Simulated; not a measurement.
# The cluster H₄Pt₃: single points with varied inputs

How do the results and run time of the cluster H₄Pt₃ respond when the settings are drawn wide?

The runs use an electronic-structure code, Gaussian basis; the settings change from run to run.

### 1 The relaxed structure

The structure was relaxed beforehand with PBE0-D4 in a triple-zeta def2 set. Pt takes a core potential in def2 sets; no spin-orbit term is included.

7 atoms, charge 0, spin multiplicity 1.

Atoms are counted from 1 here; the program's logs count them from 0.

Bond lengths: Pt1–Pt2 2.642 Å, Pt1–Pt3 2.686 Å, Pt1–H5 1.514 Å, Pt1–H7 1.545 Å, Pt2–Pt3 2.459 Å, Pt2–H6 1.550 Å, Pt3–H4 1.551 Å. Angles: Pt2–Pt1–Pt3 55.0°, Pt2–Pt1–H5 102.6°, Pt2–Pt1–H7 115.3°, Pt3–Pt1–H5 119.2°, Pt3–Pt1–H7 164.4°, H5–Pt1–H7 73.0°, Pt1–Pt2–Pt3 63.4°, Pt1–Pt2–H6 157.5°, Pt3–Pt2–H6 94.7°, Pt1–Pt3–Pt2 61.6°, Pt1–Pt3–H4 49.5°, Pt2–Pt3–H4 92.6°.

Coordinates:

```mol
H4Pt3
  3D, bonds by distance, orders not assigned

  7  7  0  0  0  0  0  0  0  0999 V2000
   -0.4129    1.0545   -0.3576 Pt  0  0
    0.7564   -1.3092   -0.5261 Pt  0  0
   -1.1823   -1.1451    0.9779 Pt  0  0
   -0.7489    0.2501    1.4981 H   0  0
    0.6843    1.9244    0.2193 H   0  0
    0.9193   -2.8410   -0.3563 H   0  0
   -0.0159    2.0663   -1.4553 H   0  0
  1  2  8  0
  1  3  8  0
  1  5  8  0
  1  7  8  0
  2  3  8  0
  2  6  8  0
  3  4  8  0
M  END
```

### 2 r2SCAN/def2-mTZVPP

This run has atoms shaken by 0.08 Å, D3(BJ) with three-body dispersion.

Input file in.yaml:

```yaml
crystal:
  periodic: [false, false, false]
  atoms:
    - {symbol: Pt, position_ang: [-0.371291, 1.034411, -0.306065]}
    - {symbol: Pt, position_ang: [0.861665, -1.357134, -0.581499]}
    - {symbol: Pt, position_ang: [-1.232020, -1.033730, 1.045354]}
    - {symbol: H, position_ang: [-0.760498, 0.195546, 1.519074]}
    - {symbol: H, position_ang: [0.699886, 1.882059, 0.063643]}
    - {symbol: H, position_ang: [0.818180, -2.842986, -0.238985]}
    - {symbol: H, position_ang: [-0.057920, 2.126057, -1.383604]}
basis:
  gaussian: {orbitals: def2-mTZVPP}
hamiltonian: {xc: {name: r2SCAN}, dispersion: d3bjatm}
scf: {omitted_lower_state_checks: [starts]}
output: {forces: true}
```

Launch:

```sh
dft run in.yaml --threads 4 --pin off --events-out ev --progress --plain --max-ram 3916MiB
```

Output (excerpt; [...] marks lines left out):

```text
Functional definition: r2SCAN
  name "r2SCAN"
  cite "Furness, Kaplan, Ning, Perdew & Sun, J. Phys. Chem. Lett. 11, 8208 (2020) doi:10.1021/acs.jpclett.0c02405"
  cite "Furness, Kaplan, Ning, Perdew & Sun, J. Phys. Chem. Lett. 11, 9248 (2020) doi:10.1021/acs.jpclett.0c03077"
  parent r2scan
[...]
1279 factors; their error is unknown
[...]
mean field -9811.38115086 eV, -360.5616069011 hartree, gradient 5.4e-5 eV, S^2 0.000000; 0 other end points of the search recorded, 0 dependent functions left out
[...]
reference -9811.38116735 eV, -360.5616075072 hartree; 29, 29 occupied and 99, 99 virtual orbitals, 1279 factors
Total energy: -9811.44403686 eV, -360.5639179190 hartree
Atom 0 at    -0.371291     1.034411    -0.306065 Å, force    -1.656324    -1.106844    -1.829267 eV/Å
Atom 1 at     0.861665    -1.357134    -0.581499 Å, force    -1.608248     0.685933     1.098020 eV/Å
Atom 2 at    -1.232020    -1.033730     1.045354 Å, force    -0.343484    -4.099064    -2.054794 eV/Å
Atom 3 at    -0.760498     0.195546     1.519074 Å, force     1.378082     3.404587     1.635168 eV/Å
Atom 4 at     0.699886     1.882059     0.063643 Å, force     2.278804     1.694011     1.007122 eV/Å
Atom 5 at     0.818180    -2.842986    -0.238985 Å, force     0.179004    -0.334091    -0.018147 eV/Å
Atom 6 at    -0.057920     2.126057    -1.383604 Å, force    -0.227835    -0.244532     0.161897 eV/Å
Dipole moment:    -0.222729    -0.235192     0.138514 e Å
Checks for a lower state left out: starts
```

Run time: 3.6 s. Hardware: 4 threads of Arm Neoverse V1, shared host.

Largest force 4.598 eV/Å, dipole 1.69 D.

### 3 B97M-V/def2-TZVP

This run has unrestricted orbitals, atoms shaken by 0.08 Å.

Input file in.yaml:

```yaml
crystal:
  periodic: [false, false, false]
  atoms:
    - {symbol: Pt, position_ang: [-0.395525, 1.200399, -0.439383]}
    - {symbol: Pt, position_ang: [0.737562, -1.475494, -0.612781]}
    - {symbol: Pt, position_ang: [-1.278697, -1.154888, 0.924884]}
    - {symbol: H, position_ang: [-0.808573, 0.262230, 1.561312]}
    - {symbol: H, position_ang: [0.641161, 1.852762, 0.282143]}
    - {symbol: H, position_ang: [0.933329, -2.823870, -0.426875]}
    - {symbol: H, position_ang: [-0.055792, 2.138171, -1.579866]}
basis:
  gaussian: {orbitals: def2-TZVP}
magnetization: {spin_polarized: true, initial_magnetization: 0}
hamiltonian: {xc: {name: B97M-V}}
scf: {omitted_lower_state_checks: [starts]}
```

Launched as before.

Output (excerpt; [...] marks lines left out):

```text
Functional definition: B97M-V
  name "B97M-V"
  cite "Mardirossian & Head-Gordon, J. Chem. Phys. 142, 074111 (2015) doi:10.1063/1.4907719"
  cite "Becke, J. Chem. Phys. 107, 8554 (1997) doi:10.1063/1.475007"
  cite "Vydrov & Van Voorhis, J. Chem. Phys. 133, 244103 (2010) doi:10.1063/1.3521275"
  # Of w^i u^j: cxij and so on, Table III.
[...]
  gx(w, u) = cx00 + cx01*u + cx02*u^2 + (cx10 + cx11*u)*w
  gss(w, u) = css00 + css02*u^2 + css10*w + (css32*w^3 + css42*w^4)*u^2
  gos(w, u) = cos00 + cos01*u + cos03*u^3 + cos10*w + cos32*w^3*u^2
[...]
      + integral(e_c_pw_mod_opposite_spin*gos(b97_w_opposite, b97_u_opposite)) + vv10(b, c)
[...]
1364 factors; their error is unknown
[...]
mean field -9806.13644264 eV, -360.3688674289 hartree, gradient 2.2e-6 eV, S^2 0.006558; 1 other end points of the search recorded, 0 dependent functions left out
reference -9806.13651602 eV, -360.3688701257 hartree; 29, 29 occupied and 115, 115 virtual orbitals, 1364 factors
Total energy: -9806.13651602 eV, -360.3688701257 hartree
Checks for a lower state left out: starts
```

It took 2 min on 4 threads of Arm Neoverse V1, shared host; peak memory 0.73 GiB.

⟨S²⟩ 0.007.

### 4 RPBE/def2-TZVP

Options: a point charge of 1.00 e beside it, D3(BJ) dispersion, the search for lower states set to full.

Input file in.yaml:

```yaml
crystal:
  periodic: [false, false, false]
  atoms:
    - {symbol: Pt, position_ang: [-0.412884, 1.054515, -0.357570]}
    - {symbol: Pt, position_ang: [0.756351, -1.309222, -0.526140]}
    - {symbol: Pt, position_ang: [-1.182309, -1.145066, 0.977891]}
    - {symbol: H, position_ang: [-0.748864, 0.250078, 1.498141]}
    - {symbol: H, position_ang: [0.684313, 1.924383, 0.219309]}
    - {symbol: H, position_ang: [0.919305, -2.841009, -0.356303]}
    - {symbol: H, position_ang: [-0.015901, 2.066321, -1.455329]}
basis:
  gaussian: {orbitals: def2-TZVP, point_charges: [{charge: 1.00, position_ang: [3.490, 0.984, 0.475]}]}
hamiltonian: {xc: {name: RPBE}, dispersion: d3bj}
scf: {lower_state_search: full}
output: {forces: true}
```

The command is unchanged.

Output (excerpt; [...] marks lines left out):

```text
Functional definition: RPBE
  name "RPBE"
  cite "Hammer, Hansen & Nørskov, Phys. Rev. B 59, 7413 (1999) doi:10.1103/PhysRevB.59.7413"
  cite "Perdew, Burke & Ernzerhof, Phys. Rev. Lett. 77, 3865 (1996) doi:10.1103/PhysRevLett.77.3865"
[...]
1364 factors; their error is unknown
[...]
mean field -9817.35793923 eV, -360.7812498227 hartree, gradient 2.0e-5 eV, S^2 0.000000; 9 other end points of the search recorded, 0 dependent functions left out
[...]
reference -9817.35798833 eV, -360.7812516268 hartree; 29, 29 occupied and 115, 115 virtual orbitals, 1364 factors
Total energy: -9819.93606779 eV, -360.8759942995 hartree
Atom 0 at    -0.412884     1.054515    -0.357570 Å, force     0.022458    -0.861209     0.123678 eV/Å
Atom 1 at     0.756351    -1.309222    -0.526140 Å, force     0.046438     0.578732    -0.051098 eV/Å
Atom 2 at    -1.182309    -1.145066     0.977891 Å, force     0.126316     0.107895    -0.226684 eV/Å
Atom 3 at    -0.748864     0.250078     1.498141 Å, force     0.053774     0.222226     0.157339 eV/Å
Atom 4 at     0.684313     1.924383     0.219309 Å, force     0.188008     0.299257     0.188204 eV/Å
Atom 5 at     0.919305    -2.841009    -0.356303 Å, force     0.073069    -0.275573     0.078539 eV/Å
Atom 6 at    -0.015901     2.066321    -1.455329 Å, force     0.011603     0.201169    -0.171968 eV/Å
Dipole moment:    -1.022028    -0.364743     0.080980 e Å
```

It took 8.5 s on 4 threads of Arm Neoverse V1, shared host.

Largest force 0.870 eV/Å, dipole 5.23 D.

### 5 revPBE0/def2-TZVPD

This run has D4 dispersion, the search for lower states set to full.

in.yaml, as its differences from that of step 4:

```diff
@@ -11,4 +11,4 @@
 basis:
-  gaussian: {orbitals: def2-TZVP, point_charges: [{charge: 1.00, position_ang: [3.490, 0.984, 0.475]}]}
-hamiltonian: {xc: {name: RPBE}, dispersion: d3bj}
+  gaussian: {orbitals: def2-TZVPD}
+hamiltonian: {xc: {name: revPBE0}, dispersion: d4}
 scf: {lower_state_search: full}
```

Same command.

Output (excerpt; [...] marks lines left out):

```text
Functional definition: revPBE0
  name "revPBE0"
  cite "Zhang & Yang, Phys. Rev. Lett. 80, 890 (1998) doi:10.1103/PhysRevLett.80.890"
  cite "Adamo & Barone, J. Chem. Phys. 110, 6158 (1999) doi:10.1063/1.478522"
  cite "Perdew, Burke & Ernzerhof, Phys. Rev. Lett. 77, 3865 (1996) doi:10.1103/PhysRevLett.77.3865"
[...]
1440 factors; their error is unknown
[...]
mean field -9810.21543777 eV, -360.5187677351 hartree, gradient 5.6e-5 eV, S^2 0.000000; 4 other end points of the search recorded, 0 dependent functions left out
[...]
reference -9810.21552342 eV, -360.5187708828 hartree; 29, 29 occupied and 136, 136 virtual orbitals, 1440 factors
Total energy: -9810.82848137 eV, -360.5412966719 hartree
Atom 0 at    -0.412884     1.054515    -0.357570 Å, force    -0.021680     0.123521    -0.017217 eV/Å
Atom 1 at     0.756351    -1.309222    -0.526140 Å, force     0.090652    -0.014861    -0.056511 eV/Å
Atom 2 at    -1.182309    -1.145066     0.977891 Å, force    -0.074531    -0.051936     0.078628 eV/Å
Atom 3 at    -0.748864     0.250078     1.498141 Å, force     0.003793    -0.011617    -0.001826 eV/Å
Atom 4 at     0.684313     1.924383     0.219309 Å, force     0.004058    -0.019107     0.011811 eV/Å
Atom 5 at     0.919305    -2.841009    -0.356303 Å, force    -0.006132    -0.018484     0.009887 eV/Å
Atom 6 at    -0.015901     2.066321    -1.455329 Å, force     0.003841    -0.007516    -0.024771 eV/Å
Dipole moment:    -0.288541    -0.151853     0.140450 e Å
```

It took 12 s on 4 threads of Arm Neoverse V1, shared host.

Largest force 0.127 eV/Å, dipole 1.71 D.

### 6 The runs in one table

| level | charge | multiplicity | geometry | functions | energy (eV) | time |
| --- | --- | --- | --- | --- | --- | --- |
| r2SCAN/def2-mTZVPP | 0 | 1 | shaken | 128 | -9811.444 | 3.6 s |
| B97M-V/def2-TZVP | 0 | 1 | shaken | 144 | -9806.137 | 2 min |
| RPBE/def2-TZVP | 0 | 1 | relaxed, point charge | 144 | -9819.936 | 8.5 s |
| revPBE0/def2-TZVPD | 0 | 1 | relaxed | 165 | -9810.828 | 12 s |

### 7 Results

| quantity | value |
| --- | --- |
| runs | 4 |
| quickest | r2SCAN/def2-mTZVPP, 3.6 s |
| slowest | B97M-V/def2-TZVP, 2 min |

What this shows: The runs differ in state or geometry as well as level, so their energies can't be set against each other. Run time spans a factor of 33, from r2SCAN/def2-mTZVPP to B97M-V/def2-TZVP. The jobs differ in tasks and options as well as level. At the PBE0-D4/def2-TZVP geometry and in the same state, the sound runs without point charges leave forces up to 0.13 eV/Å (revPBE0/def2-TZVPD), against 4.6 eV/Å where the atoms were moved.
